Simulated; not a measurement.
# CuO (doublet): PBE, r2SCAN, PBE0, B3LYP, r2SCAN0, wB97M-V, B2PLYP over vertical spin and charge gaps, def2-TZVPP, part 2 of 3

Gaussian basis; def2-TZVPP, all electrons in the functionals, frozen cores in the correlation of double hybrids and RPA. Earlier steps stand in the parts before.

**15. B3LYP, charge 0, quartet**

Input file in.yaml:

```yaml
crystal:
  periodic: [false, false, false]
  atoms:
    - {symbol: Cu, position_ang: [0.000000, 0.000000, 0.000000]}
    - {symbol: O, position_ang: [0.000000, 0.000000, 1.758200]}
basis:
  gaussian: {orbitals: def2-TZVPP}
magnetization: {spin_polarized: true, initial_magnetization: 3}
hamiltonian: {xc: {name: B3LYP}}
```

Run with:

```bash
dft run in.yaml --threads 2 --pin off --events-out ev --progress --plain --max-ram 24576MiB --backend cuda --devices 0, --max-vram 18GiB
```

Output (excerpt; [...] marks lines left out):

```text
Functional definition: B3LYP
  name "B3LYP"
  cite "Stephens, Devlin, Chabalowski & Frisch, J. Phys. Chem. 98, 11623 (1994) doi:10.1021/j100096a001"
  cite "Becke, Phys. Rev. A 38, 3098 (1988) doi:10.1103/PhysRevA.38.3098"
  cite "Lee, Yang & Parr, Phys. Rev. B 37, 785 (1988) doi:10.1103/PhysRevB.37.785"
  cite "Vosko, Wilk & Nusair, Can. J. Phys. 58, 1200 (1980) doi:10.1139/p80-159"
[...]
724 factors; their error is unknown
[...]
mean field -46685.90696847 eV, -1715.6754362471 hartree, gradient 6.2e-6 eV, S^2 3.767409; 3 other end points of the search recorded, 0 dependent functions left out
reference -46685.90716216 eV, -1715.6754433650 hartree; 20, 17 occupied and 75, 78 virtual orbitals, 724 factors
Total energy: -46685.90716216 eV, -1715.6754433650 hartree
```

It took 14 s on 1 × H100 (card shared with other runs) with 2 threads of AMD EPYC 7R13, shared host; peak host memory 0.78 GiB.

From the report: ⟨S²⟩ of the determinant 3.767 (pure quartet: 3.75).

From charge 0, doublet: +1.698 eV.

**16. B3LYP, charge 1, singlet**

in.yaml, as its differences from that of step 15:

```diff
@@ -7,3 +7,4 @@
   gaussian: {orbitals: def2-TZVPP}
-magnetization: {spin_polarized: true, initial_magnetization: 3}
+total_charge: 1
+magnetization: {spin_polarized: true, initial_magnetization: 0}
 hamiltonian: {xc: {name: B3LYP}}
```

Run with:

```bash
dft run in.yaml --threads 1 --pin off --events-out ev --progress --plain --max-ram 4096MiB --backend cpu
```

Output (excerpt; [...] marks lines left out):

```text
Functional definition: B3LYP
  name "B3LYP"
  cite "Stephens, Devlin, Chabalowski & Frisch, J. Phys. Chem. 98, 11623 (1994) doi:10.1021/j100096a001"
  cite "Becke, Phys. Rev. A 38, 3098 (1988) doi:10.1103/PhysRevA.38.3098"
  cite "Lee, Yang & Parr, Phys. Rev. B 37, 785 (1988) doi:10.1103/PhysRevB.37.785"
  cite "Vosko, Wilk & Nusair, Can. J. Phys. 58, 1200 (1980) doi:10.1139/p80-159"
[...]
724 factors; their error is unknown
[...]
mean field -46677.64924843 eV, -1715.3719706328 hartree, gradient 1.1e-5 eV, S^2 1.005986; 13 other end points of the search recorded, 0 dependent functions left out
reference -46677.64945343 eV, -1715.3719781665 hartree; 18, 18 occupied and 77, 77 virtual orbitals, 724 factors
Total energy: -46677.64945343 eV, -1715.3719781665 hartree
```

It took 21 s on 1 thread of AMD EPYC 7R13, shared host; peak memory 0.3 GiB.

From the report: ⟨S²⟩ of the determinant 1.006 (pure singlet: 0.00). The determinant is far from a pure spin state, so its energy mixes those of several spin states (harmless only where they are near-degenerate, as at dissociation).

From charge 0, doublet: +9.956 eV.

**17. B3LYP, charge 1, triplet**

in.yaml, as its differences from that of step 16:

```diff
@@ -8,3 +8,3 @@
 total_charge: 1
-magnetization: {spin_polarized: true, initial_magnetization: 0}
+magnetization: {spin_polarized: true, initial_magnetization: 2}
 hamiltonian: {xc: {name: B3LYP}}
```

Run with:

```bash
dft run in.yaml --threads 2 --pin off --events-out ev --progress --plain --max-ram 24576MiB --backend cuda --devices 0, --max-vram 18GiB
```

Output (excerpt; [...] marks lines left out):

```text
Functional definition: B3LYP
  name "B3LYP"
  cite "Stephens, Devlin, Chabalowski & Frisch, J. Phys. Chem. 98, 11623 (1994) doi:10.1021/j100096a001"
  cite "Becke, Phys. Rev. A 38, 3098 (1988) doi:10.1103/PhysRevA.38.3098"
  cite "Lee, Yang & Parr, Phys. Rev. B 37, 785 (1988) doi:10.1103/PhysRevB.37.785"
  cite "Vosko, Wilk & Nusair, Can. J. Phys. 58, 1200 (1980) doi:10.1139/p80-159"
[...]
724 factors; their error is unknown
[...]
mean field -46678.20257014 eV, -1715.3923048306 hartree, gradient 7.2e-6 eV, S^2 2.013805; 2 other end points of the search recorded, 0 dependent functions left out
reference -46678.20277349 eV, -1715.3923123037 hartree; 19, 17 occupied and 76, 78 virtual orbitals, 724 factors
Total energy: -46678.20277349 eV, -1715.3923123037 hartree
```

Run time: 6.5 s. Hardware: 1 × H100 (card shared with other runs) with 2 threads of AMD EPYC 7R13, shared host; peak host memory 0.77 GiB.

From the report: ⟨S²⟩ of the determinant 2.014 (pure triplet: 2.00).

From charge 0, doublet: +9.403 eV.

**18. r2SCAN0, charge 0, doublet**

Input file in.yaml:

```yaml
crystal:
  periodic: [false, false, false]
  atoms:
    - {symbol: Cu, position_ang: [0.000000, 0.000000, 0.000000]}
    - {symbol: O, position_ang: [0.000000, 0.000000, 1.758200]}
basis:
  gaussian: {orbitals: def2-TZVPP}
magnetization: {spin_polarized: true, initial_magnetization: 1}
hamiltonian: {xc: {name: r2SCAN0}}
```

Launched as before.

Output (excerpt; [...] marks lines left out):

```text
Functional definition: r2SCAN0
  name "r2SCAN0"
  cite "Bursch, Neugebauer, Ehlert & Grimme, J. Chem. Phys. 156, 134105 (2022) doi:10.1063/5.0086040"
  cite "Furness, Kaplan, Ning, Perdew & Sun, J. Phys. Chem. Lett. 11, 8208 (2020) doi:10.1021/acs.jpclett.0c02405"
  cite "Furness, Kaplan, Ning, Perdew & Sun, J. Phys. Chem. Lett. 11, 9248 (2020) doi:10.1021/acs.jpclett.0c03077"
  parent r2scan
[...]
754 factors; their error is unknown
[...]
mean field -46683.00729175 eV, -1715.5688750929 hartree, gradient 1.2e-5 eV, S^2 0.773698; 6 other end points of the search recorded, 0 dependent functions left out
reference -46683.00730140 eV, -1715.5688754476 hartree; 19, 18 occupied and 76, 77 virtual orbitals, 754 factors
Total energy: -46683.00730140 eV, -1715.5688754476 hartree
```

It took 17 s on 1 × H100 (card shared with other runs) with 2 threads of AMD EPYC 7R13, shared host; peak host memory 0.81 GiB.

From the report: ⟨S²⟩ of the determinant 0.774 (pure doublet: 0.75).

**19. r2SCAN0, charge 1, triplet**

in.yaml, as its differences from that of step 18:

```diff
@@ -7,3 +7,4 @@
   gaussian: {orbitals: def2-TZVPP}
-magnetization: {spin_polarized: true, initial_magnetization: 1}
+total_charge: 1
+magnetization: {spin_polarized: true, initial_magnetization: 2}
 hamiltonian: {xc: {name: r2SCAN0}}
```

Launched as before.

Output (excerpt; [...] marks lines left out):

```text
Functional definition: r2SCAN0
  name "r2SCAN0"
  cite "Bursch, Neugebauer, Ehlert & Grimme, J. Chem. Phys. 156, 134105 (2022) doi:10.1063/5.0086040"
  cite "Furness, Kaplan, Ning, Perdew & Sun, J. Phys. Chem. Lett. 11, 8208 (2020) doi:10.1021/acs.jpclett.0c02405"
  cite "Furness, Kaplan, Ning, Perdew & Sun, J. Phys. Chem. Lett. 11, 9248 (2020) doi:10.1021/acs.jpclett.0c03077"
  parent r2scan
[...]
754 factors; their error is unknown
[...]
mean field -46673.93480564 eV, -1715.2354673778 hartree, gradient 2.6e-5 eV, S^2 2.019805; 2 other end points of the search recorded, 0 dependent functions left out
reference -46673.93482136 eV, -1715.2354679557 hartree; 19, 17 occupied and 76, 78 virtual orbitals, 754 factors
Total energy: -46673.93482136 eV, -1715.2354679557 hartree
```

It took 6 s on 1 × H100 (card shared with other runs) with 2 threads of AMD EPYC 7R13, shared host; peak host memory 0.8 GiB.

From the report: ⟨S²⟩ of the determinant 2.020 (pure triplet: 2.00).

From charge 0, doublet: +9.072 eV.

**20. wB97M-V, charge 0, doublet**

Input file in.yaml:

```yaml
crystal:
  periodic: [false, false, false]
  atoms:
    - {symbol: Cu, position_ang: [0.000000, 0.000000, 0.000000]}
    - {symbol: O, position_ang: [0.000000, 0.000000, 1.758200]}
basis:
  gaussian: {orbitals: def2-TZVPP}
magnetization: {spin_polarized: true, initial_magnetization: 1}
hamiltonian: {xc: {name: wB97M-V}}
output: {forces: true, orbitals: {seedname: orbitals}}
```

The command is unchanged.

Output:

```text
Functional definition: wB97M-V
  name "wB97M-V"
  cite "Mardirossian & Head-Gordon, J. Chem. Phys. 144, 214110 (2016) doi:10.1063/1.4952647"
  cite "Becke, J. Chem. Phys. 107, 8554 (1997) doi:10.1063/1.475007"
  cite "Vydrov & Van Voorhis, J. Chem. Phys. 133, 244103 (2010) doi:10.1063/1.3521275"
  # Of w^i u^j: cxij and so on, Table III.
  parameter omega = 0.3/bohr
  parameter cx = 0.15
  parameter cx01 = 1.007
  parameter cx10 = 0.259
  parameter css00 = 0.443
  parameter css04 = -1.437
  parameter css10 = -4.535
  parameter css20 = -3.390
  parameter css43 = 4.278
  parameter cos00 = 1.000
  parameter cos10 = 1.358
  parameter cos20 = 2.924
  parameter cos21 = -8.812
  parameter cos60 = -1.390
  parameter cos61 = 9.142
  parameter b = 6.0
  parameter c = 0.01
  gx(w, u) = 1 - cx + cx01*u + cx10*w
  gss(w, u) = css00 + css04*u^4 + css10*w + css20*w^2 + css43*w^4*u^3
  gos(w, u) = cos00 + cos10*w + (cos20 + cos21*u)*w^2 + (cos60 + cos61*u)*w^6
  exchange = spin_sum(e_x_unif_sr(omega)*gx(b97_w, b97_u_x)) + cx*exact_x_sr(omega) + exact_x_lr(omega)
  correlation = spin_sum(e_c_pw_mod_same_spin*gss(b97_w, b97_u_same))
      + integral(e_c_pw_mod_opposite_spin*gos(b97_w_opposite, b97_u_opposite)) + vv10(b, c)
700 factors; their error is unknown
96 factors; integrals over basis functions are off by at most 3.7e-5 eV
mean field evaluation 1: about -46679.1608 eV, gradient 3.5e1 eV
mean field evaluation 2: about -46672.9480 eV, gradient 6.2e1 eV
mean field evaluation 4: about -46683.0125 eV, gradient 1.4e0 eV
mean field evaluation 8: about -46683.1237 eV, gradient 1.8e-1 eV
mean field evaluation 16: about -46683.1382 eV, gradient 1.3e-3 eV
mean field -46683.13818606 eV, -1715.5736853700 hartree, gradient 6.5e-5 eV, S^2 0.762968; 1 other end points of the search recorded, 0 dependent functions left out
the calculation of the forces begins
reference -46683.13822473 eV, -1715.5736867911 hartree; 19, 18 occupied and 76, 77 virtual orbitals, 700 factors
Total energy: -46683.13822473 eV, -1715.5736867911 hartree
Atom 0 at     0.000000     0.000000     0.000000 Å, force    -0.000000     0.000000    -0.153023 eV/Å
Atom 1 at     0.000000     0.000000     1.758200 Å, force     0.000000    -0.000000     0.153023 eV/Å
Dipole moment:     0.000000    -0.000000    -1.034569 e Å
```

It took 17 s on 1 × H100 (card shared with other runs) with 2 threads of AMD EPYC 7R13, shared host; peak host memory 0.85 GiB.

From the report: ⟨S²⟩ of the determinant 0.763 (pure doublet: 0.75).

**21. wB97M-V, charge 0, quartet**

Input file in.yaml:

```yaml
crystal:
  periodic: [false, false, false]
  atoms:
    - {symbol: Cu, position_ang: [0.000000, 0.000000, 0.000000]}
    - {symbol: O, position_ang: [0.000000, 0.000000, 1.758200]}
basis:
  gaussian: {orbitals: def2-TZVPP}
magnetization: {spin_polarized: true, initial_magnetization: 3}
hamiltonian: {xc: {name: wB97M-V}}
output: {orbitals: {seedname: orbitals}}
```

The command is unchanged.

Output (excerpt; [...] marks lines left out):

```text
Functional definition: wB97M-V
  name "wB97M-V"
  cite "Mardirossian & Head-Gordon, J. Chem. Phys. 144, 214110 (2016) doi:10.1063/1.4952647"
  cite "Becke, J. Chem. Phys. 107, 8554 (1997) doi:10.1063/1.475007"
  cite "Vydrov & Van Voorhis, J. Chem. Phys. 133, 244103 (2010) doi:10.1063/1.3521275"
  # Of w^i u^j: cxij and so on, Table III.
[...]
  gx(w, u) = 1 - cx + cx01*u + cx10*w
[...]
      + integral(e_c_pw_mod_opposite_spin*gos(b97_w_opposite, b97_u_opposite)) + vv10(b, c)
700 factors; their error is unknown
96 factors; integrals over basis functions are off by at most 3.7e-5 eV
[...]
mean field -46681.21443108 eV, -1715.5029886785 hartree, gradient 9.1e-6 eV, S^2 3.771654; 4 other end points of the search recorded, 0 dependent functions left out
reference -46681.21447341 eV, -1715.5029902343 hartree; 20, 17 occupied and 75, 78 virtual orbitals, 700 factors
Total energy: -46681.21447341 eV, -1715.5029902343 hartree
```

Wall time 21 s (1 × H100 (card shared with other runs) with 2 threads of AMD EPYC 7R13, shared host); peak host memory 0.85 GiB.

From the report: ⟨S²⟩ of the determinant 3.772 (pure quartet: 3.75).

From charge 0, doublet: +1.924 eV.

**22. wB97M-V, charge 1, singlet**

Input file in.yaml:

```yaml
crystal:
  periodic: [false, false, false]
  atoms:
    - {symbol: Cu, position_ang: [0.000000, 0.000000, 0.000000]}
    - {symbol: O, position_ang: [0.000000, 0.000000, 1.758200]}
basis:
  gaussian: {orbitals: def2-TZVPP}
total_charge: 1
magnetization: {spin_polarized: true, initial_magnetization: 0}
hamiltonian: {xc: {name: wB97M-V}}
output: {forces: true, orbitals: {seedname: orbitals}}
```

Run with:

```bash
dft run in.yaml --threads 1 --pin off --events-out ev --progress --plain --max-ram 4096MiB --backend cpu
```

Output:

```text
Functional definition: wB97M-V
  name "wB97M-V"
  cite "Mardirossian & Head-Gordon, J. Chem. Phys. 144, 214110 (2016) doi:10.1063/1.4952647"
  cite "Becke, J. Chem. Phys. 107, 8554 (1997) doi:10.1063/1.475007"
  cite "Vydrov & Van Voorhis, J. Chem. Phys. 133, 244103 (2010) doi:10.1063/1.3521275"
  # Of w^i u^j: cxij and so on, Table III.
  parameter omega = 0.3/bohr
  parameter cx = 0.15
  parameter cx01 = 1.007
  parameter cx10 = 0.259
  parameter css00 = 0.443
  parameter css04 = -1.437
  parameter css10 = -4.535
  parameter css20 = -3.390
  parameter css43 = 4.278
  parameter cos00 = 1.000
  parameter cos10 = 1.358
  parameter cos20 = 2.924
  parameter cos21 = -8.812
  parameter cos60 = -1.390
  parameter cos61 = 9.142
  parameter b = 6.0
  parameter c = 0.01
  gx(w, u) = 1 - cx + cx01*u + cx10*w
  gss(w, u) = css00 + css04*u^4 + css10*w + css20*w^2 + css43*w^4*u^3
  gos(w, u) = cos00 + cos10*w + (cos20 + cos21*u)*w^2 + (cos60 + cos61*u)*w^6
  exchange = spin_sum(e_x_unif_sr(omega)*gx(b97_w, b97_u_x)) + cx*exact_x_sr(omega) + exact_x_lr(omega)
  correlation = spin_sum(e_c_pw_mod_same_spin*gss(b97_w, b97_u_same))
      + integral(e_c_pw_mod_opposite_spin*gos(b97_w_opposite, b97_u_opposite)) + vv10(b, c)
700 factors; their error is unknown
96 factors; integrals over basis functions are off by at most 3.7e-5 eV
mean field evaluation 1: about -46652.0319 eV, gradient 1.1e2 eV
mean field evaluation 2: about -46227.2343 eV, gradient 4.4e2 eV
mean field evaluation 4: about -46666.0722 eV, gradient 5.2e1 eV
mean field evaluation 8: about -46671.9993 eV, gradient 2.7e-1 eV
mean field evaluation 16: about -46672.0082 eV, gradient 1.1e-4 eV
mean field evaluation 32: about -46673.2311 eV, gradient 1.7e-5 eV
mean field evaluation 64: about -46668.8611 eV, gradient 1.4e-2 eV
mean field evaluation 96: about -46668.6941 eV, gradient 6.2e0 eV
mean field evaluation 128: about -46672.0082 eV, gradient 6.4e-3 eV
mean field evaluation 160: about -46671.2127 eV, gradient 3.1e-5 eV
mean field evaluation 192: about -46672.9993 eV, gradient 5.3e-4 eV
mean field evaluation 224: about -46673.2311 eV, gradient 2.3e-5 eV
mean field -46673.23114201 eV, -1715.2096082164 hartree, gradient 2.3e-5 eV, S^2 1.006058; 15 other end points of the search recorded, 0 dependent functions left out
the calculation of the forces begins
reference -46673.23119245 eV, -1715.2096100702 hartree; 18, 18 occupied and 77, 77 virtual orbitals, 700 factors
Total energy: -46673.23119245 eV, -1715.2096100702 hartree
Atom 0 at     0.000000     0.000000     0.000000 Å, force     0.000000     0.000000    -0.342686 eV/Å
Atom 1 at     0.000000     0.000000     1.758200 Å, force     0.000000     0.000000     0.342686 eV/Å
Dipole moment:     0.000000    -0.000000    -0.534996 e Å
```

It took 83 s on 1 thread of AMD EPYC 7R13, shared host; peak memory 0.41 GiB.

From the report: ⟨S²⟩ of the determinant 1.006 (pure singlet: 0.00). The determinant is far from a pure spin state, so its energy mixes those of several spin states (harmless only where they are near-degenerate, as at dissociation).

From charge 0, doublet: +9.907 eV.

**23. wB97M-V, charge 1, triplet**

in.yaml, as its differences from that of step 22:

```diff
@@ -8,3 +8,3 @@
 total_charge: 1
-magnetization: {spin_polarized: true, initial_magnetization: 0}
+magnetization: {spin_polarized: true, initial_magnetization: 2}
 hamiltonian: {xc: {name: wB97M-V}}
```

Run with:

```bash
dft run in.yaml --threads 2 --pin off --events-out ev --progress --plain --max-ram 24576MiB --backend cuda --devices 0, --max-vram 18GiB
```

Output:

```text
Functional definition: wB97M-V
  name "wB97M-V"
  cite "Mardirossian & Head-Gordon, J. Chem. Phys. 144, 214110 (2016) doi:10.1063/1.4952647"
  cite "Becke, J. Chem. Phys. 107, 8554 (1997) doi:10.1063/1.475007"
  cite "Vydrov & Van Voorhis, J. Chem. Phys. 133, 244103 (2010) doi:10.1063/1.3521275"
  # Of w^i u^j: cxij and so on, Table III.
  parameter omega = 0.3/bohr
  parameter cx = 0.15
  parameter cx01 = 1.007
  parameter cx10 = 0.259
  parameter css00 = 0.443
  parameter css04 = -1.437
  parameter css10 = -4.535
  parameter css20 = -3.390
  parameter css43 = 4.278
  parameter cos00 = 1.000
  parameter cos10 = 1.358
  parameter cos20 = 2.924
  parameter cos21 = -8.812
  parameter cos60 = -1.390
  parameter cos61 = 9.142
  parameter b = 6.0
  parameter c = 0.01
  gx(w, u) = 1 - cx + cx01*u + cx10*w
  gss(w, u) = css00 + css04*u^4 + css10*w + css20*w^2 + css43*w^4*u^3
  gos(w, u) = cos00 + cos10*w + (cos20 + cos21*u)*w^2 + (cos60 + cos61*u)*w^6
  exchange = spin_sum(e_x_unif_sr(omega)*gx(b97_w, b97_u_x)) + cx*exact_x_sr(omega) + exact_x_lr(omega)
  correlation = spin_sum(e_c_pw_mod_same_spin*gss(b97_w, b97_u_same))
      + integral(e_c_pw_mod_opposite_spin*gos(b97_w_opposite, b97_u_opposite)) + vv10(b, c)
700 factors; their error is unknown
96 factors; integrals over basis functions are off by at most 3.7e-5 eV
mean field evaluation 1: about -46654.7455 eV, gradient 1.1e2 eV
mean field evaluation 2: about -46228.9927 eV, gradient 4.4e2 eV
mean field evaluation 4: about -46672.3113 eV, gradient 2.7e1 eV
mean field evaluation 8: about -46673.9405 eV, gradient 6.0e-2 eV
mean field evaluation 16: about -46673.9558 eV, gradient 8.0e-4 eV
mean field evaluation 32: about -46673.9086 eV, gradient 3.8e0 eV
mean field -46673.95575737 eV, -1715.2362373399 hartree, gradient 3.4e-6 eV, S^2 2.014337; 2 other end points of the search recorded, 0 dependent functions left out
the calculation of the forces begins
reference -46673.95580614 eV, -1715.2362391320 hartree; 19, 17 occupied and 76, 78 virtual orbitals, 700 factors
Total energy: -46673.95580614 eV, -1715.2362391320 hartree
Atom 0 at     0.000000     0.000000     0.000000 Å, force    -0.000000     0.000000    -0.808511 eV/Å
Atom 1 at     0.000000     0.000000     1.758200 Å, force     0.000000    -0.000000     0.808511 eV/Å
Dipole moment:     0.000000    -0.000000    -0.475353 e Å
```

Run time: 10 s. Hardware: 1 × H100 (card shared with other runs) with 2 threads of AMD EPYC 7R13, shared host; peak host memory 0.86 GiB.

From the report: ⟨S²⟩ of the determinant 2.014 (pure triplet: 2.00).

From charge 0, doublet: +9.182 eV.

**24. B2PLYP, charge 0, doublet**

Input file in.yaml:

```yaml
crystal:
  periodic: [false, false, false]
  atoms:
    - {symbol: Cu, position_ang: [0.000000, 0.000000, 0.000000]}
    - {symbol: O, position_ang: [0.000000, 0.000000, 1.758200]}
basis:
  gaussian: {orbitals: def2-TZVPP}
magnetization: {spin_polarized: true, initial_magnetization: 1}
hamiltonian: {xc: {name: B2PLYP}}
correlation: {electrons: outside_noble_gas}
```

Launched as before.

Output (excerpt; [...] marks lines left out):

```text
Functional definition: B2PLYP
  name "B2PLYP"
  cite "Grimme, J. Chem. Phys. 124, 034108 (2006) doi:10.1063/1.2148954"
  cite "Becke, Phys. Rev. A 38, 3098 (1988) doi:10.1103/PhysRevA.38.3098"
  cite "Lee, Yang & Parr, Phys. Rev. B 37, 785 (1988) doi:10.1103/PhysRevB.37.785"
[...]
657 factors; integrals over basis functions are off by at most 2.2e-3 eV
[...]
mean field -46671.01069417 eV, -1715.1280082636 hartree, gradient 5.4e-6 eV, S^2 0.770590; 5 other end points of the search recorded, 0 dependent functions left out
10 core orbitals not correlated: weight in the atoms' cores, before any rotation towards them, 1.000 or more for the frozen orbitals, at most 0.000 for the correlated occupied ones
reference -46671.01080783 eV, -1715.1280124406 hartree; 9, 8 occupied and 76, 77 virtual orbitals, 657 factors
second order -23.42965129 eV of doubles, -0.00000000 eV of singles
Total energy: -46677.33681368 eV, -1715.3604888676 hartree
```

It took 16 s on 1 × H100 (card shared with other runs) with 2 threads of AMD EPYC 7R13, shared host; peak host memory 0.78 GiB.

From the report: ⟨S²⟩ of the determinant 0.771 (pure doublet: 0.75).

**25. B2PLYP, charge 0, quartet**

in.yaml, as its differences from that of step 24:

```diff
@@ -7,3 +7,3 @@
   gaussian: {orbitals: def2-TZVPP}
-magnetization: {spin_polarized: true, initial_magnetization: 1}
+magnetization: {spin_polarized: true, initial_magnetization: 3}
 hamiltonian: {xc: {name: B2PLYP}}
```

The command is unchanged.

Output (excerpt; [...] marks lines left out):

```text
Functional definition: B2PLYP
  name "B2PLYP"
  cite "Grimme, J. Chem. Phys. 124, 034108 (2006) doi:10.1063/1.2148954"
  cite "Becke, Phys. Rev. A 38, 3098 (1988) doi:10.1103/PhysRevA.38.3098"
  cite "Lee, Yang & Parr, Phys. Rev. B 37, 785 (1988) doi:10.1103/PhysRevB.37.785"
[...]
657 factors; integrals over basis functions are off by at most 2.2e-3 eV
[...]
mean field -46669.75565798 eV, -1715.0818865341 hartree, gradient 1.5e-6 eV, S^2 3.757270; 8 other end points of the search recorded, 0 dependent functions left out
10 core orbitals not correlated: weight in the atoms' cores, before any rotation towards them, 1.000 or more for the frozen orbitals, at most 0.000 for the correlated occupied ones
reference -46669.75577986 eV, -1715.0818910133 hartree; 10, 7 occupied and 75, 78 virtual orbitals, 657 factors
second order -19.64590857 eV of doubles, -0.00000000 eV of singles
Total energy: -46675.06017518 eV, -1715.2768239457 hartree
```

Wall time 13 s (1 × H100 (card shared with other runs) with 2 threads of AMD EPYC 7R13, shared host); peak host memory 0.78 GiB.

From the report: ⟨S²⟩ of the determinant 3.757 (pure quartet: 3.75).

From charge 0, doublet: +2.277 eV.

(Part 2 of 3 ends here.)
